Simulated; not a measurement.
**HfZrCN: convergence with xc grid**

Crystal: HfZrCN.

```
CELL_PARAMETERS angstrom
1.63761 0.94547 5.36163
-1.63761 0.94547 5.36163
0.00000 -1.89095 5.36163
ATOMIC_POSITIONS crystal
Hf 0.01827 0.99492 0.99831
Zr 0.49564 0.50306 0.49714
N 0.24759 0.24525 0.25964
C 0.74298 0.76593 0.73474
```

The cell comes from a database or a generator and needn't be the stable form of this composition.

The cell isn't the ideal one: atoms moved at random, drawn with an rms of 0.05 Å.

```yaml
Program: an electronic-structure code
Task: convergence study
Functional: r2SCAN
Potentials_or_basis: built-in PAW
Cutoff: "500 eV (not typed: the program's choice for these potentials)"
k_mesh: 7 × 7 × 7
Occupations: fermi-dirac, width 0.05 eV
Spin: no spin polarisation
```

These are the settings of the first run; the series varies xc grid, with any setting tied to it.

Hardware: 2 threads of Intel(R) Xeon(R) Platinum 8488C (Sapphire Rapids), with other jobs on the host.

| xc grid | energy less the tightest run, at zero smearing (meV/atom) | SCF cycles | CPU time (s) | peak memory (GiB) |
| --- | --- | --- | --- | --- |
| 1 | 0.11 | 10 | 44 | 0.59 |
| 2 | -0.03 | 10 | 48 | 0.61 |
| 3 | -0.01 | 10 | 49 | 0.63 |
| 4 | 0.00 | 10 | 51 | 0.66 |
| 5 | 0.00 | 10 | 59 | 0.74 |

Against the tightest run, the energy stays within 1 meV/atom from 1 on. The tightest run that finished is the yardstick and may itself not be fully converged.

 The run has no spin-orbit coupling, so splittings on Hf are missing.
